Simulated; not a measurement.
# MoN (doublet): PBE, r2SCAN, PBE0, B3LYP, r2SCAN0, wB97M-V, B2PLYP, RPA-PBE over vertical spin and charge gaps, def2-SVP

Aim: run MoN (doublet) with these functionals over vertical spin and charge gaps, and hold them against the top wave-function level at the same points.

The runs use an electronic-structure code, Gaussian basis; def2-SVP, all electrons in the functionals, frozen cores in the correlation of double hybrids and RPA.

To be run: PBE, r2SCAN, PBE0, B3LYP, r2SCAN0, wB97M-V, B2PLYP, RPA-PBE, at charge 0, doublet; charge 0, quartet; charge 1, singlet; charge 1, triplet (not every functional at every point).

18 further runs of the same task are left out: 4 for a known fault of the program, 6 that didn't finish, 8 set aside as unsound or not needed. Runs told in other sessions of the task aren't counted.

### Step 1. The geometry

The geometry is a PBE0/def2-TZVP stationary point (not a proven minimum). No spin-orbit coupling is included. Elements past krypton take def2 core potentials.

2 atoms, charge 0, spin multiplicity 2.

Atoms are counted from 1 here; the program's logs count them from 0.

Bond lengths: Mo1–N2 1.602 Å.

Geometry (Å):

```xyz
2
MoN
Mo    0.0000    0.0000    0.0000
N     0.0000    0.0000    1.6018
```

No dispersion term is added; wB97M-V holds VV10 nonlocal correlation. B3LYP takes the VWN-RPA correlation.

The geometry shown and the zero of energy belong to the point charge 0, doublet. The yardstick, UCCSD(T), and other wave-function levels (R restricted, U unrestricted, valence and pair active spaces) come from earlier runs.

### Step 2. PBE, charge 0, doublet

File in.yaml:

```yaml
crystal:
  periodic: [false, false, false]
  atoms:
    - {symbol: Mo, position_ang: [0.000000, 0.000000, 0.000000]}
    - {symbol: N, position_ang: [0.000000, 0.000000, 1.601800]}
basis:
  gaussian: {orbitals: def2-SVP}
magnetization: {spin_polarized: true, initial_magnetization: 1}
hamiltonian: {xc: {name: PBE}}
output: {orbitals: {seedname: orbitals}}
```

Run with:

```bash
$ dft run in.yaml --threads 1 --pin off --events-out ev --progress --plain --max-ram 2393MiB
```

What it wrote, shortened:

```text
Functional definition: PBE
  name "PBE"
  cite "Perdew, Burke & Ernzerhof, Phys. Rev. Lett. 77, 3865 (1996) doi:10.1103/PhysRevLett.77.3865"
  parent pbe
[...]
475 factors; their error is unknown
[...]
mean field -3340.80611940 eV, -122.7723604084 hartree, gradient 9.3e-6 eV, S^2 1.755819; 8 other end points of the search recorded, 0 dependent functions left out
reference -3340.80615631 eV, -122.7723617647 hartree; 11, 10 occupied and 34, 35 virtual orbitals, 475 factors
Total energy: -3340.80615631 eV, -122.7723617647 hartree
```

It took 8.5 s on 1 thread of Arm Neoverse V1, shared host.

From the report: ⟨S²⟩ of the determinant 1.756 (pure doublet: 0.75). The determinant of PBE (⟨S²⟩ 1.76) is far from a pure spin state, so its energy mixes those of several spin states; that is harmless only where they are near-degenerate.

### Step 3. PBE, charge 0, quartet

in.yaml, as its differences from that of step 2:

```diff
@@ -7,3 +7,3 @@
   gaussian: {orbitals: def2-SVP}
-magnetization: {spin_polarized: true, initial_magnetization: 1}
+magnetization: {spin_polarized: true, initial_magnetization: 3}
 hamiltonian: {xc: {name: PBE}}
```

Same command.

What it wrote, shortened:

```text
Functional definition: PBE
  name "PBE"
  cite "Perdew, Burke & Ernzerhof, Phys. Rev. Lett. 77, 3865 (1996) doi:10.1103/PhysRevLett.77.3865"
  parent pbe
[...]
475 factors; their error is unknown
[...]
mean field -3341.46445706 eV, -122.7965538712 hartree, gradient 2.0e-5 eV, S^2 3.789308; 0 other end points of the search recorded, 0 dependent functions left out
reference -3341.46449670 eV, -122.7965553277 hartree; 12, 9 occupied and 33, 36 virtual orbitals, 475 factors
Total energy: -3341.46449670 eV, -122.7965553277 hartree
```

It took 1.2 s on 1 thread of Arm Neoverse V1, shared host.

From the report: ⟨S²⟩ of the determinant 3.789 (pure quartet: 3.75).

From charge 0, doublet: -0.658 eV.

### Step 4. PBE, charge 1, singlet

in.yaml, as its differences from that of step 3:

```diff
@@ -7,3 +7,4 @@
   gaussian: {orbitals: def2-SVP}
-magnetization: {spin_polarized: true, initial_magnetization: 3}
+total_charge: 1
+magnetization: {spin_polarized: true, initial_magnetization: 0}
 hamiltonian: {xc: {name: PBE}}
```

Same command.

What it wrote, shortened:

```text
Functional definition: PBE
  name "PBE"
  cite "Perdew, Burke & Ernzerhof, Phys. Rev. Lett. 77, 3865 (1996) doi:10.1103/PhysRevLett.77.3865"
  parent pbe
[...]
475 factors; their error is unknown
[...]
mean field -3333.43718289 eV, -122.5015569865 hartree, gradient 7.0e-5 eV, S^2 1.000605; 11 other end points of the search recorded, 0 dependent functions left out
reference -3333.43723093 eV, -122.5015587519 hartree; 10, 10 occupied and 35, 35 virtual orbitals, 475 factors
Total energy: -3333.43723093 eV, -122.5015587519 hartree
```

Wall time 11 s (1 thread of Arm Neoverse V1, shared host).

From the report: ⟨S²⟩ of the determinant 1.001 (pure singlet: 0.00). The determinant of PBE (⟨S²⟩ 1.00) is far from a pure spin state, so its energy mixes those of several spin states; that is harmless only where they are near-degenerate.

From charge 0, doublet: +7.369 eV.

### Step 5. PBE, charge 1, triplet

in.yaml, as its differences from that of step 4:

```diff
@@ -8,3 +8,3 @@
 total_charge: 1
-magnetization: {spin_polarized: true, initial_magnetization: 0}
+magnetization: {spin_polarized: true, initial_magnetization: 2}
 hamiltonian: {xc: {name: PBE}}
```

The command is unchanged.

What it wrote, shortened:

```text
Functional definition: PBE
  name "PBE"
  cite "Perdew, Burke & Ernzerhof, Phys. Rev. Lett. 77, 3865 (1996) doi:10.1103/PhysRevLett.77.3865"
  parent pbe
[...]
475 factors; their error is unknown
[...]
mean field -3333.78981693 eV, -122.5145160482 hartree, gradient 1.8e-5 eV, S^2 2.049653; 1 other end points of the search recorded, 0 dependent functions left out
reference -3333.78986553 eV, -122.5145178342 hartree; 11, 9 occupied and 34, 36 virtual orbitals, 475 factors
Total energy: -3333.78986553 eV, -122.5145178342 hartree
```

Run time: 3.7 s. Hardware: 1 thread of Arm Neoverse V1, shared host.

From the report: ⟨S²⟩ of the determinant 2.050 (pure triplet: 2.00).

From charge 0, doublet: +7.016 eV.

### Step 6. r2SCAN, charge 0, doublet

File in.yaml:

```yaml
crystal:
  periodic: [false, false, false]
  atoms:
    - {symbol: Mo, position_ang: [0.000000, 0.000000, 0.000000]}
    - {symbol: N, position_ang: [0.000000, 0.000000, 1.601800]}
basis:
  gaussian: {orbitals: def2-SVP}
magnetization: {spin_polarized: true, initial_magnetization: 1}
hamiltonian: {xc: {name: r2SCAN}}
```

Launched as before.

What it wrote, shortened:

```text
Functional definition: r2SCAN
  name "r2SCAN"
  cite "Furness, Kaplan, Ning, Perdew & Sun, J. Phys. Chem. Lett. 11, 8208 (2020) doi:10.1021/acs.jpclett.0c02405"
  cite "Furness, Kaplan, Ning, Perdew & Sun, J. Phys. Chem. Lett. 11, 9248 (2020) doi:10.1021/acs.jpclett.0c03077"
  parent r2scan
[...]
475 factors; their error is unknown
[...]
mean field -3341.68242088 eV, -122.8045638935 hartree, gradient 4.5e-6 eV, S^2 1.761169; 9 other end points of the search recorded, 0 dependent functions left out
reference -3341.68244717 eV, -122.8045648598 hartree; 11, 10 occupied and 34, 35 virtual orbitals, 475 factors
Total energy: -3341.68244717 eV, -122.8045648598 hartree
```

It took 26 s on 1 thread of Arm Neoverse V1, shared host.

From the report: ⟨S²⟩ of the determinant 1.761 (pure doublet: 0.75). The determinant of r2SCAN (⟨S²⟩ 1.76) is far from a pure spin state, so its energy mixes those of several spin states; that is harmless only where they are near-degenerate.

### Step 7. r2SCAN, charge 0, quartet

in.yaml, as its differences from that of step 6:

```diff
@@ -7,3 +7,4 @@
   gaussian: {orbitals: def2-SVP}
-magnetization: {spin_polarized: true, initial_magnetization: 1}
+magnetization: {spin_polarized: true, initial_magnetization: 3}
 hamiltonian: {xc: {name: r2SCAN}}
+output: {forces: true}
```

Launched as before.

What it wrote, shortened:

```text
Functional definition: r2SCAN
  name "r2SCAN"
  cite "Furness, Kaplan, Ning, Perdew & Sun, J. Phys. Chem. Lett. 11, 8208 (2020) doi:10.1021/acs.jpclett.0c02405"
  cite "Furness, Kaplan, Ning, Perdew & Sun, J. Phys. Chem. Lett. 11, 9248 (2020) doi:10.1021/acs.jpclett.0c03077"
  parent r2scan
[...]
475 factors; their error is unknown
[...]
mean field -3342.39396012 eV, -122.8307124783 hartree, gradient 3.6e-5 eV, S^2 3.835316; 0 other end points of the search recorded, 0 dependent functions left out
[...]
reference -3342.39398655 eV, -122.8307134497 hartree; 12, 9 occupied and 33, 36 virtual orbitals, 475 factors
Total energy: -3342.39398655 eV, -122.8307134497 hartree
Atom 0 at     0.000000     0.000000     0.000000 Å, force    -0.000000    -0.000000    -1.797189 eV/Å
Atom 1 at     0.000000     0.000000     1.601800 Å, force     0.000000     0.000000     1.797189 eV/Å
Dipole moment:     0.000000     0.000000    -0.637984 e Å
```

Run time: 3.7 s. Hardware: 1 thread of Arm Neoverse V1, shared host.

From the report: ⟨S²⟩ of the determinant 3.835 (pure quartet: 3.75).

From charge 0, doublet: -0.712 eV.

### Step 8. r2SCAN, charge 1, singlet

in.yaml, as its differences from that of step 7:

```diff
@@ -7,3 +7,4 @@
   gaussian: {orbitals: def2-SVP}
-magnetization: {spin_polarized: true, initial_magnetization: 3}
+total_charge: 1
+magnetization: {spin_polarized: true, initial_magnetization: 0}
 hamiltonian: {xc: {name: r2SCAN}}
```

Same command.

What it wrote, shortened:

```text
Functional definition: r2SCAN
  name "r2SCAN"
  cite "Furness, Kaplan, Ning, Perdew & Sun, J. Phys. Chem. Lett. 11, 8208 (2020) doi:10.1021/acs.jpclett.0c02405"
  cite "Furness, Kaplan, Ning, Perdew & Sun, J. Phys. Chem. Lett. 11, 9248 (2020) doi:10.1021/acs.jpclett.0c03077"
  parent r2scan
[...]
475 factors; their error is unknown
[...]
mean field -3334.34476746 eV, -122.5349101041 hartree, gradient 2.6e-5 eV, S^2 1.001470; 11 other end points of the search recorded, 0 dependent functions left out
[...]
reference -3334.34478664 eV, -122.5349108091 hartree; 10, 10 occupied and 35, 35 virtual orbitals, 475 factors
Total energy: -3334.34478664 eV, -122.5349108091 hartree
Atom 0 at     0.000000     0.000000     0.000000 Å, force    -0.000000    -0.000000     0.861482 eV/Å
Atom 1 at     0.000000     0.000000     1.601800 Å, force     0.000000     0.000000    -0.861482 eV/Å
Dipole moment:     0.000000     0.000000    -0.930294 e Å
```

Run time: 20 s. Hardware: 1 thread of Arm Neoverse V1, shared host.

From the report: ⟨S²⟩ of the determinant 1.001 (pure singlet: 0.00). The determinant of r2SCAN (⟨S²⟩ 1.00) is far from a pure spin state, so its energy mixes those of several spin states; that is harmless only where they are near-degenerate.

From charge 0, doublet: +7.338 eV.

### Step 9. r2SCAN, charge 1, triplet

in.yaml, as its differences from that of step 8:

```diff
@@ -8,3 +8,3 @@
 total_charge: 1
-magnetization: {spin_polarized: true, initial_magnetization: 0}
+magnetization: {spin_polarized: true, initial_magnetization: 2}
 hamiltonian: {xc: {name: r2SCAN}}
```

Same command.

What it wrote, shortened:

```text
Functional definition: r2SCAN
  name "r2SCAN"
  cite "Furness, Kaplan, Ning, Perdew & Sun, J. Phys. Chem. Lett. 11, 8208 (2020) doi:10.1021/acs.jpclett.0c02405"
  cite "Furness, Kaplan, Ning, Perdew & Sun, J. Phys. Chem. Lett. 11, 9248 (2020) doi:10.1021/acs.jpclett.0c03077"
  parent r2scan
[...]
475 factors; their error is unknown
[...]
mean field -3334.64072866 eV, -122.5457864777 hartree, gradient 5.2e-5 eV, S^2 2.117180; 4 other end points of the search recorded, 0 dependent functions left out
[...]
reference -3334.64074836 eV, -122.5457872016 hartree; 11, 9 occupied and 34, 36 virtual orbitals, 475 factors
Total energy: -3334.64074836 eV, -122.5457872016 hartree
Atom 0 at     0.000000     0.000000     0.000000 Å, force    -0.000000    -0.000000     0.215206 eV/Å
Atom 1 at     0.000000     0.000000     1.601800 Å, force     0.000000     0.000000    -0.215206 eV/Å
Dipole moment:     0.000000     0.000000    -0.923694 e Å
```

Wall time 7.5 s (1 thread of Arm Neoverse V1, shared host).

From the report: ⟨S²⟩ of the determinant 2.117 (pure triplet: 2.00).

From charge 0, doublet: +7.042 eV.

### Step 10. PBE0, charge 0, doublet

File in.yaml:

```yaml
crystal:
  periodic: [false, false, false]
  atoms:
    - {symbol: Mo, position_ang: [0.000000, 0.000000, 0.000000]}
    - {symbol: N, position_ang: [0.000000, 0.000000, 1.601800]}
basis:
  gaussian: {orbitals: def2-SVP}
magnetization: {spin_polarized: true, initial_magnetization: 1}
hamiltonian: {xc: {name: PBE0}}
output: {orbitals: {seedname: orbitals}}
```

Launched as before.

What it wrote, shortened:

```text
Functional definition: PBE0
  name "PBE0"
  cite "Adamo & Barone, J. Chem. Phys. 110, 6158 (1999) doi:10.1063/1.478522"
  cite "Perdew, Burke & Ernzerhof, Phys. Rev. Lett. 77, 3865 (1996) doi:10.1103/PhysRevLett.77.3865"
  parent pbe
[...]
469 factors; integrals over basis functions are off by at most 1.4e-3 eV
[...]
mean field -3339.33951981 eV, -122.7184638673 hartree, gradient 2.5e-6 eV, S^2 1.754335; 4 other end points of the search recorded, 0 dependent functions left out
reference -3339.33954982 eV, -122.7184649703 hartree; 11, 10 occupied and 34, 35 virtual orbitals, 469 factors
Total energy: -3339.33954982 eV, -122.7184649703 hartree
```

Run time: 9 s. Hardware: 1 thread of Arm Neoverse V1, shared host.

From the report: ⟨S²⟩ of the determinant 1.754 (pure doublet: 0.75). The determinant of PBE0 (⟨S²⟩ 1.75) is far from a pure spin state, so its energy mixes those of several spin states; that is harmless only where they are near-degenerate.

### Step 11. PBE0, charge 0, quartet

File in.yaml:

```yaml
crystal:
  periodic: [false, false, false]
  atoms:
    - {symbol: Mo, position_ang: [0.000000, 0.000000, 0.000000]}
    - {symbol: N, position_ang: [0.000000, 0.000000, 1.601800]}
basis:
  gaussian: {orbitals: def2-SVP}
magnetization: {spin_polarized: true, initial_magnetization: 3}
hamiltonian: {xc: {name: PBE0}}
output: {forces: true, orbitals: {seedname: orbitals}}
```

The command is unchanged.

What it wrote, shortened:

```text
Functional definition: PBE0
  name "PBE0"
  cite "Adamo & Barone, J. Chem. Phys. 110, 6158 (1999) doi:10.1063/1.478522"
  cite "Perdew, Burke & Ernzerhof, Phys. Rev. Lett. 77, 3865 (1996) doi:10.1103/PhysRevLett.77.3865"
  parent pbe
[...]
469 factors; integrals over basis functions are off by at most 1.4e-3 eV
[...]
mean field -3340.08995874 eV, -122.7460419895 hartree, gradient 3.9e-5 eV, S^2 3.822359; 0 other end points of the search recorded, 0 dependent functions left out
[...]
reference -3340.08998917 eV, -122.7460431078 hartree; 12, 9 occupied and 33, 36 virtual orbitals, 469 factors
Total energy: -3340.08998917 eV, -122.7460431078 hartree
Atom 0 at     0.000000     0.000000     0.000000 Å, force     0.000000     0.000000    -0.729288 eV/Å
Atom 1 at     0.000000     0.000000     1.601800 Å, force    -0.000000    -0.000000     0.729288 eV/Å
Dipole moment:     0.000000     0.000000    -0.640836 e Å
```

Run time: 2.2 s. Hardware: 1 thread of Arm Neoverse V1, shared host.

From the report: ⟨S²⟩ of the determinant 3.822 (pure quartet: 3.75).

From charge 0, doublet: -0.750 eV.

Orbitals, density, ELF and potential are computed afterwards from the orbital file.

Frontier orbitals at PBE0/def2-SVP (alpha spin), with the share of their density that lies nearest to each atom:

```tsv
orbital	energy (eV)	lies on
HOMO-1	-6.77	Mo1 97 %
HOMO	-5.52	Mo1 87 %; N2 13 %
LUMO	-1.87	Mo1 77 %; N2 23 %
```

ELF in a plane through or near 2 of the atoms.

Ten even steps from '0' (0.00) to '9' (0.92):
```
0000000111100000000000000000
0000011222211000000000000000
0001122222221100000000000000
0012222222221111121110000000
0112222222221122233221000000
0122211112221134555543200000
1222111123443236788765420000
1222111256876358889986531000
2221122588778567668998741000
2221123787026665136998742000
2221123787016665165998742000
2221122588778567649998741000
1222111256876358889986531000
1222111123443236777765420000
0122211112222134555543200000
0112222222221122233221000000
0012222222221111121110000000
0001122222221100000000000000
0000011222211000000000000000
0000000011100000000000000000
```
The map spans 6.8 Å across and 5.2 Å up, centred on the molecule. Atoms in the plane (x, y in Å): Mo1 (-0.8, 0.0), N2 (0.8, 0.0).

log10 of the density (e/Å³) in the same plane.

Ten even steps from '0' (-4.0) to '9' (1.4):
```
1111222223322222211100000000
1122233333333332222110000000
1222333444444433333221100000
2223344444444444443332210000
2223344455555554444433221000
2333444555666555555544321100
2334455566776666666654432100
2334455677887777777665433110
2334556788888878887765543210
2334566788788888898765543210
3334566788678888898775543210
2334556788888878887765543210
2334455678888777777665433110
2334455666777666666654432100
2233444555666555555544321100
2223344455555544444433221000
2223344444544444444332210000
1222333444444433333221100000
1122233333333332222110000000
1111222222322222211100000000
```
The map spans 6.8 Å across and 5.2 Å up, centred on the molecule. Atoms in the plane (x, y in Å): Mo1 (-0.8, 0.0), N2 (0.8, 0.0).

On the surface of density 0.002 e/bohr³ the electrostatic potential runs from -1.37 V near N2 to 2.06 V near Mo1.

The spin density lies nearest to Mo1 87 %; N2 13 % (beta excess).

### Step 12. PBE0, charge 1, singlet

in.yaml, as its differences from that of step 11:

```diff
@@ -7,3 +7,4 @@
   gaussian: {orbitals: def2-SVP}
-magnetization: {spin_polarized: true, initial_magnetization: 3}
+total_charge: 1
+magnetization: {spin_polarized: true, initial_magnetization: 0}
 hamiltonian: {xc: {name: PBE0}}
```

The command is unchanged.

What it wrote, shortened:

```text
Functional definition: PBE0
  name "PBE0"
  cite "Adamo & Barone, J. Chem. Phys. 110, 6158 (1999) doi:10.1063/1.478522"
  cite "Perdew, Burke & Ernzerhof, Phys. Rev. Lett. 77, 3865 (1996) doi:10.1103/PhysRevLett.77.3865"
  parent pbe
[...]
469 factors; integrals over basis functions are off by at most 1.4e-3 eV
[...]
mean field -3332.14577468 eV, -122.4540986100 hartree, gradient 5.0e-5 eV, S^2 1.001243; 4 other end points of the search recorded, 0 dependent functions left out
[...]
reference -3332.14581006 eV, -122.4540999102 hartree; 10, 10 occupied and 35, 35 virtual orbitals, 469 factors
Total energy: -3332.14581006 eV, -122.4540999102 hartree
Atom 0 at     0.000000     0.000000     0.000000 Å, force     0.000000     0.000000     1.845972 eV/Å
Atom 1 at     0.000000     0.000000     1.601800 Å, force    -0.000000    -0.000000    -1.845972 eV/Å
Dipole moment:     0.000000     0.000000    -0.940105 e Å
```

Run time: 4.4 s. Hardware: 1 thread of Arm Neoverse V1, shared host.

From the report: ⟨S²⟩ of the determinant 1.001 (pure singlet: 0.00). The determinant of PBE0 (⟨S²⟩ 1.00) is far from a pure spin state, so its energy mixes those of several spin states; that is harmless only where they are near-degenerate.

From charge 0, doublet: +7.194 eV.

The fields below are evaluated on a grid from the run's orbitals.

Frontier orbitals at PBE0/def2-SVP (alpha spin), with the share of their density that lies nearest to each atom:

```tsv
orbital	energy (eV)	lies on
HOMO-1	-15.42	N2 65 %; Mo1 35 %
HOMO	-13.34	Mo1 97 %
LUMO	-9.16	Mo1 88 %; N2 12 %
```

ELF in a plane through or near 2 of the atoms.

Values, 10 rows by 14 columns:
```
0.00 0.00 0.00 0.00 0.00 0.00 0.00 0.00 0.00 0.00 0.00 0.00 0.00 0.00
0.00 0.00 0.00 0.00 0.01 0.02 0.02 0.04 0.07 0.06 0.02 0.00 0.00 0.00
0.00 0.00 0.00 0.01 0.04 0.06 0.06 0.17 0.34 0.33 0.20 0.05 0.00 0.00
0.00 0.00 0.03 0.06 0.26 0.46 0.30 0.36 0.73 0.75 0.60 0.31 0.02 0.00
0.00 0.01 0.11 0.34 0.77 0.66 0.75 0.59 0.63 0.82 0.88 0.56 0.09 0.00
0.00 0.01 0.15 0.48 0.80 0.00 0.59 0.62 0.14 0.54 0.91 0.62 0.11 0.00
0.00 0.01 0.06 0.16 0.56 0.77 0.61 0.49 0.80 0.85 0.78 0.45 0.06 0.00
0.00 0.00 0.01 0.03 0.10 0.16 0.13 0.26 0.54 0.55 0.39 0.16 0.00 0.00
0.00 0.00 0.00 0.01 0.02 0.04 0.05 0.12 0.24 0.23 0.12 0.02 0.00 0.00
0.00 0.00 0.00 0.00 0.00 0.01 0.01 0.01 0.01 0.01 0.00 0.00 0.00 0.00
```
The map spans 6.8 Å across and 5.2 Å up, centred on the molecule. Atoms in the plane (x, y in Å): Mo1 (-0.8, 0.0), N2 (0.8, 0.0).

On the surface of density 0.002 e/bohr³ the electrostatic potential runs from 3.39 V near N2 to 10.20 V near Mo1.

The spin density lies nearest to Mo1 97 % (both signs).

### Step 13. PBE0, charge 1, triplet

in.yaml, as its differences from that of step 12:

```diff
@@ -8,3 +8,3 @@
 total_charge: 1
-magnetization: {spin_polarized: true, initial_magnetization: 0}
+magnetization: {spin_polarized: true, initial_magnetization: 2}
 hamiltonian: {xc: {name: PBE0}}
```

Launched as before.

What it wrote, shortened:

```text
Functional definition: PBE0
  name "PBE0"
  cite "Adamo & Barone, J. Chem. Phys. 110, 6158 (1999) doi:10.1063/1.478522"
  cite "Perdew, Burke & Ernzerhof, Phys. Rev. Lett. 77, 3865 (1996) doi:10.1103/PhysRevLett.77.3865"
  parent pbe
[...]
469 factors; integrals over basis functions are off by at most 1.4e-3 eV
[...]
mean field -3332.52787978 eV, -122.4681407134 hartree, gradient 8.6e-5 eV, S^2 2.092888; 0 other end points of the search recorded, 0 dependent functions left out
[...]
reference -3332.52791554 eV, -122.4681420274 hartree; 11, 9 occupied and 34, 36 virtual orbitals, 469 factors
Total energy: -3332.52791554 eV, -122.4681420274 hartree
Atom 0 at     0.000000     0.000000     0.000000 Å, force     0.000000     0.000000     1.270226 eV/Å
Atom 1 at     0.000000     0.000000     1.601800 Å, force    -0.000000    -0.000000    -1.270226 eV/Å
Dipole moment:     0.000000     0.000000    -0.933645 e Å
```

Wall time 2 s (1 thread of Arm Neoverse V1, shared host).

From the report: ⟨S²⟩ of the determinant 2.093 (pure triplet: 2.00).

From charge 0, doublet: +6.812 eV.

(Part 1 of 3 ends here.)
